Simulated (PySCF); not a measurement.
**A diatomic session: IF**

One job finds the state of IF, follows it along the bond with each method and fits the curves.

Method: I x2c-SVPall, F x2c-SVPall, spin-free X2C with a Gaussian nucleus; program: PySCF 2.14.0.

## (1) Set-up

Settings of the job:

```
atoms                         : I, F
charge                        : 0
basis                         : I x2c-SVPall, F x2c-SVPall
Hamiltonian                   : spin-free X2C with a Gaussian nucleus
basis functions               : 50
electrons treated             : 62
masses in u                   : 126.9045, 18.9984
levels                        : PBE0, PBE, r²SCAN, B2PLYP, PBEsol, BLYP, HSE06, HF, MP2, SCS-MP2, CCSD, CCSD(T)
grid                          : 80 radial by 434 angular points
occupations                   : held fixed by the projection of orbital angular momentum
dissociation limit            : I + F, each in its ground configuration
starting distance in angstrom : 1.925
values of 2S to try           : 0, 2
```

Run with:

```
$ OMP_NUM_THREADS=1 python dia.py task.json out
```

After this run come: First curve: PBE0; Excited determinants; PBE; r²SCAN (meta-GGA); B2PLYP; PBEsol (GGA); BLYP (GGA); HSE06 (range-separated hybrid); RHF; MP2 and coupled cluster.

Before running it: what results should come out? Wanted: for each run, Re; ωe; De; μ.

**Answer**, as computed:

Lowest PBE0 solution found, without spin–orbit coupling: ¹Σ⁺ (singlet), closed shell. State 2 has its PBE0 minimum 1.59 eV higher. The other levels ran on the lowest alone.

| level | Re (Å) | ωe (cm⁻¹) | De (eV) | μ (D) |
| --- | --- | --- | --- | --- |
| RHF | 1.915 | 683 | 0.51 | -2.71 |
| RHF-MP2 | 1.955 | 618 | 2.46 | n/a |
| RHF-SCS-MP2 | 1.959 | 608 | 2.35 | n/a |
| RHF-CCSD | 1.956 | 611 | 2.15 | n/a |
| RHF-CCSD(T) | 1.965 | 593 | 2.27 | n/a |
| PBE | 1.969 | 591 | 3.16 | -2.03 |
| PBEsol | 1.953 | 611 | 3.44 | -1.98 |
| BLYP | 1.984 | 573 | 3.05 | -2.08 |
| r²SCAN | 1.954 | 611 | 2.72 | -2.09 |
| PBE0 | 1.942 | 631 | 2.62 | -2.19 |
| HSE06 | 1.945 | 627 | 2.64 | -2.20 |
| B2PLYP | 1.956 | 610 | 2.55 | -2.50 |
| measured | 1.909759 | 610.24 | n/a | n/a |

De is counted to I + F in their ground configurations. A positive dipole means I(−)F(+).

Measured values: Huber and Herzberg, Constants of Diatomic Molecules, 1979.

Differences from the measured constants:

| level | Re (mÅ) | ωe (%) |
| --- | --- | --- |
| RHF | +5 | +12.0 |
| RHF-MP2 | +45 | +1.3 |
| RHF-SCS-MP2 | +49 | -0.3 |
| RHF-CCSD | +46 | +0.1 |
| RHF-CCSD(T) | +55 | -2.9 |
| PBE | +59 | -3.1 |
| PBEsol | +44 | +0.1 |
| BLYP | +74 | -6.1 |
| r²SCAN | +44 | +0.1 |
| PBE0 | +32 | +3.4 |
| HSE06 | +35 | +2.8 |
| B2PLYP | +46 | 0.0 |

Judged by the measured constants: best bond length RHF (+5 mÅ), worst BLYP (+74 mÅ); best wavenumber B2PLYP (0.0 %), worst RHF (+12.0 %). In a basis this small the correlated methods are far from their limit, so the ranking is that of method and basis together. Among the levels with a De in the table, it runs from 0.51 eV (RHF) to 3.44 eV (PBEsol).

Correlated steps freeze 19 core orbitals. Spin–orbit coupling is left out, which matters for elements this heavy, above all for dissociation energies. B2PLYP dipoles, levels and charges come from its SCF part alone.

**Sources of the measured values.**

From Huber and Herzberg, Constants of Diatomic Molecules, 1979, for the gas: bond length Re 1.90976 Å; harmonic wavenumber ωe 610.24 cm⁻¹.
